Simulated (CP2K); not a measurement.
# GaGe3 under changes of volume

One of the cells (19.430 Å³/atom); the others are scaled copies at fixed shape and fractional positions:

```
Ge Ga
1.0
     4.79018    0.00000    0.00000
     2.39509    4.14842    0.00000
     2.39509    1.38281    3.91116
Ge Ga
3 1
Direct
  0.50000 0.50000 0.50000
  0.75000 0.75000 0.75000
  0.25000 0.25000 0.25000
  0.00000 0.00000 0.00000
```

The cell comes from a database or a generator and needn't be the stable form of this composition.

```yaml
Program: CP2K 2026.2
Functional: PBE
Potentials_or_basis: POTENTIAL_UZH Ge GTH-PBE-q4, Ga GTH-PBE-q13; TZVP-MOLOPT-PBE-GTH basis
Density_cutoff: 6123 eV
k_mesh: 7 × 7 × 7
Occupations: fermi-dirac, width 0.05 eV
Spin: no spin polarisation
```

```csv
volume (Å³/atom),energy over the lowest point (meV/atom),pressure (GPa)
18.653,7.71,3.1
19.042,2.14,1.6
19.430,0.00,0.3
19.819,?,?
20.208,4.44,-1.9
```

What does the run at 19.819 Å³/atom give?

Energy over the lowest point 0.88 meV/atom; pressure -0.9 GPa.

Worked out: A Birch-Murnaghan fit of order 2 (a polynomial in V^(-2/3)) to the other rows has its minimum at 19.51 Å³/atom with B0 = V·E''(V) = 62 GPa. It gives 0.84 meV/atom at 19.819 Å³/atom, against the run's 0.88, and -dE/dV = -0.9 GPa, against -0.9.

Energies are extrapolated to zero smearing.

Caveats: the basis of atomic orbitals isn't converged, which shifts pressures, moduli and gaps; the run breaks the cell's symmetry a little (some runs).

Run times: 5 timed runs behind this (PBE single point; inputs of 4 atoms) took 55 s to 1.8 min of wall time each (median 94 s), on one thread of Arm Neoverse N1. Launch command: `OMP_NUM_THREADS=1 cp2k.psmp -i gage3_eos.inp -o gage3_eos.out`. The hosts were shared, so the times are rough.
